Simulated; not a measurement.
# GeNH2 (doublet): B2PLYP, RPA-PBE over a scan of the angle N2–Ge1–H3, cc-pVDZ

How well do these functionals follow the top wave-function level for GeNH2 (doublet) over a scan of the angle N2–Ge1–H3?

Program: an electronic-structure code, Gaussian basis. Level of theory: cc-pVDZ, all electrons in the functionals, frozen cores in the correlation of double hybrids and RPA. These are calculated values, not measurements.

To be run: B2PLYP, RPA-PBE, at 68.9°; 91.8°; 106.3°; 106.4°; 124.9°; 142.2°; 159.1°; 180.0°.

28 further runs of the same task are left out: 1 for a mislabelled method, 12 for a known fault of the program, 12 that didn't finish, 3 set aside as unsound or not needed.

## (1) The system

The geometry derives from a PBE0/def2-TZVP stationary point (not a proven minimum). One angle is set to the value named; bond lengths are kept. No spin-orbit coupling is included. The filled d shell of Ge may be among the frozen orbitals whatever the setting's name suggests; the logs give the count.

4 atoms, charge 0, spin multiplicity 2.

Atoms are counted from 1 here; the program's logs count them from 0.

Bond lengths: Ge1–N2 1.713 Å, Ge1–H3 1.581 Å, N2–H4 1.013 Å. Angles: N2–Ge1–H3 106.3°, Ge1–N2–H4 127.4°.

Geometry (Å):

```xyz
4

Ge    0.00000   -0.05058    0.28769
N     0.00000    0.19917   -1.40679
H     0.00000    1.38560    0.94861
H     0.00000   -0.50805   -2.13267
```

No dispersion term is added.

The geometry shown and the zero of energy belong to the point 106.3°. The yardstick, UCCSD(T), and other wave-function levels (R restricted, U unrestricted, valence and pair active spaces) come from earlier runs.

## (2) B2PLYP, 68.9°

Input file in.yaml:

```yaml
crystal:
  periodic: [false, false, false]
  atoms:
    - {symbol: Ge, position_ang: [0.000000, -0.145030, 0.266731]}
    - {symbol: N, position_ang: [0.000000, 0.635166, -1.258042]}
    - {symbol: H, position_ang: [0.000000, 1.427271, 0.431929]}
    - {symbol: H, position_ang: [0.000000, 0.198227, -2.172445]}
basis:
  gaussian: {orbitals: cc-pVDZ}
magnetization: {spin_polarized: true, initial_magnetization: 1}
hamiltonian: {xc: {name: B2PLYP}}
correlation: {electrons: outside_noble_gas}
```

Command:

```console
$ dft run in.yaml --threads 1 --pin off --events-out ev --progress --plain --max-ram 2393MiB
```

The program printed:

```text
Functional definition: B2PLYP
  name "B2PLYP"
  cite "Grimme, J. Chem. Phys. 124, 034108 (2006) doi:10.1063/1.2148954"
  cite "Becke, Phys. Rev. A 38, 3098 (1988) doi:10.1103/PhysRevA.38.3098"
  cite "Lee, Yang & Parr, Phys. Rev. B 37, 785 (1988) doi:10.1103/PhysRevB.37.785"
  parameter a = 0.53
  parameter c = 0.27
  exchange = (1 - a)*b88_x + a*exact_x
  correlation = (1 - c)*lyp_c + c*(mp2_os + mp2_ss)
551 factors; integrals over basis functions are off by at most 1.2e-3 eV
mean field evaluation 1: about -58014.5247 eV, gradient 3.8e1 eV
mean field evaluation 2: about -58014.5257 eV, gradient 3.8e1 eV
mean field evaluation 4: about -58021.4241 eV, gradient 4.8e0 eV
mean field evaluation 8: about -58021.7701 eV, gradient 2.3e-1 eV
mean field evaluation 16: about -58021.7735 eV, gradient 3.0e-3 eV
mean field evaluation 32: about -58020.9831 eV, gradient 4.5e0 eV
mean field -58021.77350014 eV, -2132.2608475597 hartree, gradient 1.8e-6 eV, S^2 0.785022; 4 other end points of the search recorded, 0 dependent functions left out
15 core orbitals not correlated: weight in the atoms' cores, before any rotation towards them, 0.994 or more for the frozen orbitals, at most 0.005 for the correlated occupied ones
reference -58021.77361578 eV, -2132.2608518091 hartree; 6, 5 occupied and 30, 31 virtual orbitals, 551 factors
second order -8.62935899 eV of doubles, -0.00000000 eV of singles
Total energy: -58024.10354270 eV, -2132.3464750443 hartree
```

It took 3.3 s on 1 thread of Arm Neoverse V2, shared host.

From the report: ⟨S²⟩ of the determinant 0.785 (pure doublet: 0.75).

## (3) B2PLYP, 91.8°

Input file in.yaml:

```yaml
crystal:
  periodic: [false, false, false]
  atoms:
    - {symbol: Ge, position_ang: [0.000000, -0.088448, 0.283117]}
    - {symbol: N, position_ang: [0.000000, 0.373533, -1.366190]}
    - {symbol: H, position_ang: [0.000000, 1.419768, 0.757148]}
    - {symbol: H, position_ang: [0.000000, -0.236230, -2.175657]}
basis:
  gaussian: {orbitals: cc-pVDZ}
magnetization: {spin_polarized: true, initial_magnetization: 1}
hamiltonian: {xc: {name: B2PLYP}}
correlation: {electrons: outside_noble_gas}
```

The command is unchanged.

The program printed:

```text
Functional definition: B2PLYP
  name "B2PLYP"
  cite "Grimme, J. Chem. Phys. 124, 034108 (2006) doi:10.1063/1.2148954"
  cite "Becke, Phys. Rev. A 38, 3098 (1988) doi:10.1103/PhysRevA.38.3098"
  cite "Lee, Yang & Parr, Phys. Rev. B 37, 785 (1988) doi:10.1103/PhysRevB.37.785"
  parameter a = 0.53
  parameter c = 0.27
  exchange = (1 - a)*b88_x + a*exact_x
  correlation = (1 - c)*lyp_c + c*(mp2_os + mp2_ss)
551 factors; integrals over basis functions are off by at most 1.1e-3 eV
mean field evaluation 1: about -58015.2146 eV, gradient 3.8e1 eV
mean field evaluation 2: about -58015.2156 eV, gradient 3.8e1 eV
mean field evaluation 4: about -58022.0633 eV, gradient 5.1e0 eV
mean field evaluation 8: about -58022.4702 eV, gradient 3.0e-1 eV
mean field evaluation 16: about -58022.4783 eV, gradient 4.1e-3 eV
mean field evaluation 32: about -58022.4777 eV, gradient 1.0e-1 eV
mean field -58022.47831788 eV, -2132.2867491336 hartree, gradient 8.4e-6 eV, S^2 0.783401; 4 other end points of the search recorded, 0 dependent functions left out
15 core orbitals not correlated: weight in the atoms' cores, before any rotation towards them, 0.994 or more for the frozen orbitals, at most 0.005 for the correlated occupied ones
reference -58022.47843492 eV, -2132.2867534349 hartree; 6, 5 occupied and 30, 31 virtual orbitals, 551 factors
second order -8.45966779 eV of doubles, -0.00000000 eV of singles
Total energy: -58024.76254523 eV, -2132.3706929404 hartree
```

Wall time 3.4 s (1 thread of Arm Neoverse V2, shared host).

From the report: ⟨S²⟩ of the determinant 0.783 (pure doublet: 0.75).

## (4) B2PLYP, 106.3°

Input file in.yaml:

```yaml
crystal:
  periodic: [false, false, false]
  atoms:
    - {symbol: Ge, position_ang: [0.000000, -0.050581, 0.287692]}
    - {symbol: N, position_ang: [0.000000, 0.199167, -1.406789]}
    - {symbol: H, position_ang: [0.000000, 1.385599, 0.948607]}
    - {symbol: H, position_ang: [0.000000, -0.508046, -2.132666]}
basis:
  gaussian: {orbitals: cc-pVDZ}
magnetization: {spin_polarized: true, initial_magnetization: 1}
hamiltonian: {xc: {name: B2PLYP}}
correlation: {electrons: outside_noble_gas}
```

Launched as before.

The program printed:

```text
Functional definition: B2PLYP
  name "B2PLYP"
  cite "Grimme, J. Chem. Phys. 124, 034108 (2006) doi:10.1063/1.2148954"
  cite "Becke, Phys. Rev. A 38, 3098 (1988) doi:10.1103/PhysRevA.38.3098"
  cite "Lee, Yang & Parr, Phys. Rev. B 37, 785 (1988) doi:10.1103/PhysRevB.37.785"
  parameter a = 0.53
  parameter c = 0.27
  exchange = (1 - a)*b88_x + a*exact_x
  correlation = (1 - c)*lyp_c + c*(mp2_os + mp2_ss)
551 factors; integrals over basis functions are off by at most 1.2e-3 eV
mean field evaluation 1: about -58015.5046 eV, gradient 3.7e1 eV
mean field evaluation 2: about -58015.5059 eV, gradient 3.7e1 eV
mean field evaluation 4: about -58022.1991 eV, gradient 5.2e0 eV
mean field evaluation 8: about -58022.5521 eV, gradient 3.0e-1 eV
mean field evaluation 16: about -58022.5620 eV, gradient 2.5e-3 eV
mean field evaluation 32: about -58022.5615 eV, gradient 1.0e-1 eV
mean field -58022.56204092 eV, -2132.2898258987 hartree, gradient 7.5e-6 eV, S^2 0.781803; 4 other end points of the search recorded, 0 dependent functions left out
15 core orbitals not correlated: weight in the atoms' cores, before any rotation towards them, 0.995 or more for the frozen orbitals, at most 0.005 for the correlated occupied ones
reference -58022.56215849 eV, -2132.2898302193 hartree; 6, 5 occupied and 30, 31 virtual orbitals, 551 factors
second order -8.66119585 eV of doubles, -0.00000000 eV of singles
Total energy: -58024.90068137 eV, -2132.3757693500 hartree
```

Run time: 3.2 s. Hardware: 1 thread of Arm Neoverse V2, shared host.

From the report: ⟨S²⟩ of the determinant 0.782 (pure doublet: 0.75).

## (5) B2PLYP, 106.4°

Input file in.yaml:

```yaml
crystal:
  periodic: [false, false, false]
  atoms:
    - {symbol: Ge, position_ang: [0.000000, -0.050388, 0.287703]}
    - {symbol: N, position_ang: [0.000000, 0.198280, -1.406937]}
    - {symbol: H, position_ang: [0.000000, 1.385371, 0.949533]}
    - {symbol: H, position_ang: [0.000000, -0.509395, -2.132363]}
basis:
  gaussian: {orbitals: cc-pVDZ}
magnetization: {spin_polarized: true, initial_magnetization: 1}
hamiltonian: {xc: {name: B2PLYP}}
correlation: {electrons: outside_noble_gas}
```

Launched as before.

The program printed:

```text
Functional definition: B2PLYP
  name "B2PLYP"
  cite "Grimme, J. Chem. Phys. 124, 034108 (2006) doi:10.1063/1.2148954"
  cite "Becke, Phys. Rev. A 38, 3098 (1988) doi:10.1103/PhysRevA.38.3098"
  cite "Lee, Yang & Parr, Phys. Rev. B 37, 785 (1988) doi:10.1103/PhysRevB.37.785"
  parameter a = 0.53
  parameter c = 0.27
  exchange = (1 - a)*b88_x + a*exact_x
  correlation = (1 - c)*lyp_c + c*(mp2_os + mp2_ss)
551 factors; integrals over basis functions are off by at most 1.2e-3 eV
mean field evaluation 1: about -58015.5053 eV, gradient 3.7e1 eV
mean field evaluation 2: about -58015.5066 eV, gradient 3.7e1 eV
mean field evaluation 4: about -58022.1990 eV, gradient 5.2e0 eV
mean field evaluation 8: about -58022.5519 eV, gradient 3.0e-1 eV
mean field evaluation 16: about -58022.5618 eV, gradient 2.5e-3 eV
mean field evaluation 32: about -58022.5614 eV, gradient 9.9e-2 eV
mean field -58022.56184653 eV, -2132.2898187551 hartree, gradient 7.4e-6 eV, S^2 0.781787; 4 other end points of the search recorded, 0 dependent functions left out
15 core orbitals not correlated: weight in the atoms' cores, before any rotation towards them, 0.995 or more for the frozen orbitals, at most 0.005 for the correlated occupied ones
reference -58022.56196411 eV, -2132.2898230761 hartree; 6, 5 occupied and 30, 31 virtual orbitals, 551 factors
second order -8.66248349 eV of doubles, -0.00000000 eV of singles
Total energy: -58024.90083466 eV, -2132.3757749832 hartree
```

It took 3.3 s on 1 thread of Arm Neoverse V2, shared host.

From the report: ⟨S²⟩ of the determinant 0.782 (pure doublet: 0.75).

From 106.3°: 0.0 kcal/mol.

## (6) B2PLYP, 124.9°

Input file in.yaml:

```yaml
crystal:
  periodic: [false, false, false]
  atoms:
    - {symbol: Ge, position_ang: [0.000000, -0.001068, 0.286814]}
    - {symbol: N, position_ang: [0.000000, -0.028034, -1.425761]}
    - {symbol: H, position_ang: [0.000000, 1.309636, 1.170825]}
    - {symbol: H, position_ang: [0.000000, -0.843114, -2.028000]}
basis:
  gaussian: {orbitals: cc-pVDZ}
magnetization: {spin_polarized: true, initial_magnetization: 1}
hamiltonian: {xc: {name: B2PLYP}}
correlation: {electrons: outside_noble_gas}
```

Same command.

The program printed:

```text
Functional definition: B2PLYP
  name "B2PLYP"
  cite "Grimme, J. Chem. Phys. 124, 034108 (2006) doi:10.1063/1.2148954"
  cite "Becke, Phys. Rev. A 38, 3098 (1988) doi:10.1103/PhysRevA.38.3098"
  cite "Lee, Yang & Parr, Phys. Rev. B 37, 785 (1988) doi:10.1103/PhysRevB.37.785"
  parameter a = 0.53
  parameter c = 0.27
  exchange = (1 - a)*b88_x + a*exact_x
  correlation = (1 - c)*lyp_c + c*(mp2_os + mp2_ss)
551 factors; integrals over basis functions are off by at most 1.2e-3 eV
mean field evaluation 1: about -58015.4338 eV, gradient 3.7e1 eV
mean field evaluation 2: about -58015.4351 eV, gradient 3.7e1 eV
mean field evaluation 4: about -58022.0435 eV, gradient 5.3e0 eV
mean field evaluation 8: about -58022.3344 eV, gradient 2.0e-1 eV
mean field evaluation 16: about -58022.3398 eV, gradient 2.6e-3 eV
mean field evaluation 32: about -58022.3189 eV, gradient 6.8e-1 eV
mean field evaluation 64: about -58021.8521 eV, gradient 2.7e0 eV
mean field -58022.33982635 eV, -2132.2816596639 hartree, gradient 2.5e-6 eV, S^2 0.774487; 6 other end points of the search recorded, 0 dependent functions left out
15 core orbitals not correlated: weight in the atoms' cores, before any rotation towards them, 0.995 or more for the frozen orbitals, at most 0.004 for the correlated occupied ones
reference -58022.33994315 eV, -2132.2816639562 hartree; 6, 5 occupied and 30, 31 virtual orbitals, 551 factors
second order -8.99080013 eV of doubles, -0.00000000 eV of singles
Total energy: -58024.76745918 eV, -2132.3708735250 hartree
```

Run time: 4.1 s. Hardware: 1 thread of Arm Neoverse V2, shared host.

From the report: ⟨S²⟩ of the determinant 0.774 (pure doublet: 0.75).

From 106.3°: +3.1 kcal/mol.

## (7) B2PLYP, 142.2°

Input file in.yaml:

```yaml
crystal:
  periodic: [false, false, false]
  atoms:
    - {symbol: Ge, position_ang: [0.000000, 0.045104, 0.279230]}
    - {symbol: N, position_ang: [0.000000, -0.239124, -1.409809]}
    - {symbol: H, position_ang: [0.000000, 1.207946, 1.350314]}
    - {symbol: H, position_ang: [0.000000, -1.135508, -1.882612]}
basis:
  gaussian: {orbitals: cc-pVDZ}
magnetization: {spin_polarized: true, initial_magnetization: 1}
hamiltonian: {xc: {name: B2PLYP}}
correlation: {electrons: outside_noble_gas}
```

The command is unchanged.

The program printed:

```text
Functional definition: B2PLYP
  name "B2PLYP"
  cite "Grimme, J. Chem. Phys. 124, 034108 (2006) doi:10.1063/1.2148954"
  cite "Becke, Phys. Rev. A 38, 3098 (1988) doi:10.1103/PhysRevA.38.3098"
  cite "Lee, Yang & Parr, Phys. Rev. B 37, 785 (1988) doi:10.1103/PhysRevB.37.785"
  parameter a = 0.53
  parameter c = 0.27
  exchange = (1 - a)*b88_x + a*exact_x
  correlation = (1 - c)*lyp_c + c*(mp2_os + mp2_ss)
551 factors; integrals over basis functions are off by at most 1.2e-3 eV
mean field evaluation 1: about -58014.8859 eV, gradient 3.8e1 eV
mean field evaluation 2: about -58014.8871 eV, gradient 3.8e1 eV
mean field evaluation 4: about -58021.5683 eV, gradient 5.4e0 eV
mean field evaluation 8: about -58021.8467 eV, gradient 9.9e-2 eV
mean field evaluation 16: about -58021.8477 eV, gradient 5.2e-3 eV
mean field evaluation 32: about -58021.5025 eV, gradient 2.5e0 eV
mean field evaluation 64: about -58019.4182 eV, gradient 9.1e-1 eV
mean field -58021.84772427 eV, -2132.2635752458 hartree, gradient 5.0e-6 eV, S^2 0.764831; 6 other end points of the search recorded, 0 dependent functions left out
15 core orbitals not correlated: weight in the atoms' cores, before any rotation towards them, 0.996 or more for the frozen orbitals, at most 0.004 for the correlated occupied ones
reference -58021.84784328 eV, -2132.2635796194 hartree; 6, 5 occupied and 30, 31 virtual orbitals, 551 factors
second order -9.19052707 eV of doubles, -0.00000000 eV of singles
Total energy: -58024.32928559 eV, -2132.3547709423 hartree
```

It took 4.1 s on 1 thread of Arm Neoverse V2, shared host.

From the report: ⟨S²⟩ of the determinant 0.765 (pure doublet: 0.75).

From 106.3°: +13.2 kcal/mol.

## (8) B2PLYP, 159.1°

Input file in.yaml:

```yaml
crystal:
  periodic: [false, false, false]
  atoms:
    - {symbol: Ge, position_ang: [0.000000, 0.089224, 0.265686]}
    - {symbol: N, position_ang: [0.000000, -0.440116, -1.363252]}
    - {symbol: H, position_ang: [0.000000, 1.082051, 1.496018]}
    - {symbol: H, position_ang: [0.000000, -1.396246, -1.699202]}
basis:
  gaussian: {orbitals: cc-pVDZ}
magnetization: {spin_polarized: true, initial_magnetization: 1}
hamiltonian: {xc: {name: B2PLYP}}
correlation: {electrons: outside_noble_gas}
```

The command is unchanged.

The program printed:

```text
Functional definition: B2PLYP
  name "B2PLYP"
  cite "Grimme, J. Chem. Phys. 124, 034108 (2006) doi:10.1063/1.2148954"
  cite "Becke, Phys. Rev. A 38, 3098 (1988) doi:10.1103/PhysRevA.38.3098"
  cite "Lee, Yang & Parr, Phys. Rev. B 37, 785 (1988) doi:10.1103/PhysRevB.37.785"
  parameter a = 0.53
  parameter c = 0.27
  exchange = (1 - a)*b88_x + a*exact_x
  correlation = (1 - c)*lyp_c + c*(mp2_os + mp2_ss)
551 factors; integrals over basis functions are off by at most 1.2e-3 eV
mean field evaluation 1: about -58013.8423 eV, gradient 3.8e1 eV
mean field evaluation 2: about -58013.8428 eV, gradient 3.8e1 eV
mean field evaluation 4: about -58020.6269 eV, gradient 7.0e0 eV
mean field evaluation 8: about -58021.1101 eV, gradient 2.0e-1 eV
mean field evaluation 16: about -58021.1144 eV, gradient 6.3e-3 eV
mean field evaluation 32: about -58021.0478 eV, gradient 7.2e-1 eV
mean field evaluation 64: about -58010.9213 eV, gradient 1.0e1 eV
mean field -58021.11441750 eV, -2132.2366267194 hartree, gradient 7.8e-6 eV, S^2 0.760667; 6 other end points of the search recorded, 0 dependent functions left out
15 core orbitals not correlated: weight in the atoms' cores, before any rotation towards them, 0.996 or more for the frozen orbitals, at most 0.004 for the correlated occupied ones
reference -58021.11453585 eV, -2132.2366310685 hartree; 6, 5 occupied and 30, 31 virtual orbitals, 551 factors
second order -9.28027716 eV of doubles, -0.00000000 eV of singles
Total energy: -58023.62021068 eV, -2132.3287129202 hartree
```

Run time: 4.4 s. Hardware: 1 thread of Arm Neoverse V2, shared host.

From the report: ⟨S²⟩ of the determinant 0.761 (pure doublet: 0.75).

From 106.3°: +29.5 kcal/mol.

## (9) B2PLYP, 180.0°

Input file in.yaml:

```yaml
crystal:
  periodic: [false, false, false]
  atoms:
    - {symbol: Ge, position_ang: [0.000000, 0.141008, 0.241002]}
    - {symbol: N, position_ang: [0.000000, -0.675005, -1.264907]}
    - {symbol: H, position_ang: [0.000000, 0.894213, 1.631003]}
    - {symbol: H, position_ang: [0.000000, -1.676210, -1.421865]}
basis:
  gaussian: {orbitals: cc-pVDZ}
magnetization: {spin_polarized: true, initial_magnetization: 1}
hamiltonian: {xc: {name: B2PLYP}}
correlation: {electrons: outside_noble_gas}
```

The command is unchanged.

The program printed:

```text
Functional definition: B2PLYP
  name "B2PLYP"
  cite "Grimme, J. Chem. Phys. 124, 034108 (2006) doi:10.1063/1.2148954"
  cite "Becke, Phys. Rev. A 38, 3098 (1988) doi:10.1103/PhysRevA.38.3098"
  cite "Lee, Yang & Parr, Phys. Rev. B 37, 785 (1988) doi:10.1103/PhysRevB.37.785"
  parameter a = 0.53
  parameter c = 0.27
  exchange = (1 - a)*b88_x + a*exact_x
  correlation = (1 - c)*lyp_c + c*(mp2_os + mp2_ss)
551 factors; integrals over basis functions are off by at most 1.3e-3 eV
mean field evaluation 1: about -58012.8024 eV, gradient 3.9e1 eV
mean field evaluation 2: about -58012.8029 eV, gradient 3.9e1 eV
mean field evaluation 4: about -58020.0285 eV, gradient 7.9e0 eV
mean field evaluation 8: about -58020.6706 eV, gradient 4.9e-1 eV
mean field evaluation 16: about -58020.7215 eV, gradient 4.2e-2 eV
mean field evaluation 32: about -58020.7220 eV, gradient 4.4e-6 eV
mean field evaluation 64: about -58010.1495 eV, gradient 9.6e0 eV
mean field -58020.72195110 eV, -2132.2222038451 hartree, gradient 4.4e-6 eV, S^2 0.807696; 7 other end points of the search recorded, 0 dependent functions left out
15 core orbitals not correlated: weight in the atoms' cores, before any rotation towards them, 0.996 or more for the frozen orbitals, at most 0.004 for the correlated occupied ones
reference -58020.72207346 eV, -2132.2222083416 hartree; 6, 5 occupied and 30, 31 virtual orbitals, 551 factors
second order -9.54152315 eV of doubles, -0.00000000 eV of singles
Total energy: -58023.29828471 eV, -2132.3168823589 hartree
```

Wall time 4.2 s (1 thread of Arm Neoverse V2, shared host).

From the report: ⟨S²⟩ of the determinant 0.808 (pure doublet: 0.75).

From 106.3°: +37.0 kcal/mol.

## (10) RPA-PBE, 68.9°

Input file in.yaml:

```yaml
crystal:
  periodic: [false, false, false]
  atoms:
    - {symbol: Ge, position_ang: [0.000000, -0.145030, 0.266731]}
    - {symbol: N, position_ang: [0.000000, 0.635166, -1.258042]}
    - {symbol: H, position_ang: [0.000000, 1.427271, 0.431929]}
    - {symbol: H, position_ang: [0.000000, 0.198227, -2.172445]}
basis:
  gaussian: {orbitals: cc-pVDZ}
magnetization: {spin_polarized: true, initial_magnetization: 1}
hamiltonian: {xc: {name: PBE}}
correlation: {method: rpa, electrons: outside_noble_gas}
```

Same command.

The program printed:

```text
Functional definition: PBE
  name "PBE"
  cite "Perdew, Burke & Ernzerhof, Phys. Rev. Lett. 77, 3865 (1996) doi:10.1103/PhysRevLett.77.3865"
  parent pbe
  parameter kappa = 0.804
  parameter beta = 0.06672455060314922
  exchange = pbe_x(kappa = kappa, mu = beta*pi^2/3)
  correlation = pbe_c(beta = beta)
551 factors; integrals over basis functions are off by at most 1.2e-3 eV
mean field evaluation 1: about -58013.0064 eV, gradient 5.3e1 eV
mean field evaluation 2: about -58013.0029 eV, gradient 5.3e1 eV
mean field evaluation 4: about -58023.0369 eV, gradient 2.2e1 eV
mean field evaluation 8: about -58026.8105 eV, gradient 1.1e0 eV
mean field evaluation 16: about -58026.8178 eV, gradient 2.1e-4 eV
mean field evaluation 32: about -57983.2739 eV, gradient 3.6e1 eV
mean field -58026.81783299 eV, -2132.4462233724 hartree, gradient 2.4e-6 eV, S^2 0.756351; 0 other end points of the search recorded, 0 dependent functions left out
15 core orbitals not correlated: weight in the atoms' cores, before any rotation towards them, 0.992 or more for the frozen orbitals, at most 0.007 for the correlated occupied ones
reference -57981.98974095 eV, -2130.7988213759 hartree; 6, 5 occupied and 30, 31 virtual orbitals, 551 factors
Total energy: -57993.77508818 eV, -2131.2319248978 hartree
```

Run time: 1.8 s. Hardware: 1 thread of Arm Neoverse V2, shared host.

From the report: ⟨S²⟩ of the determinant 0.756 (pure doublet: 0.75).

[end of part 1 of 2]
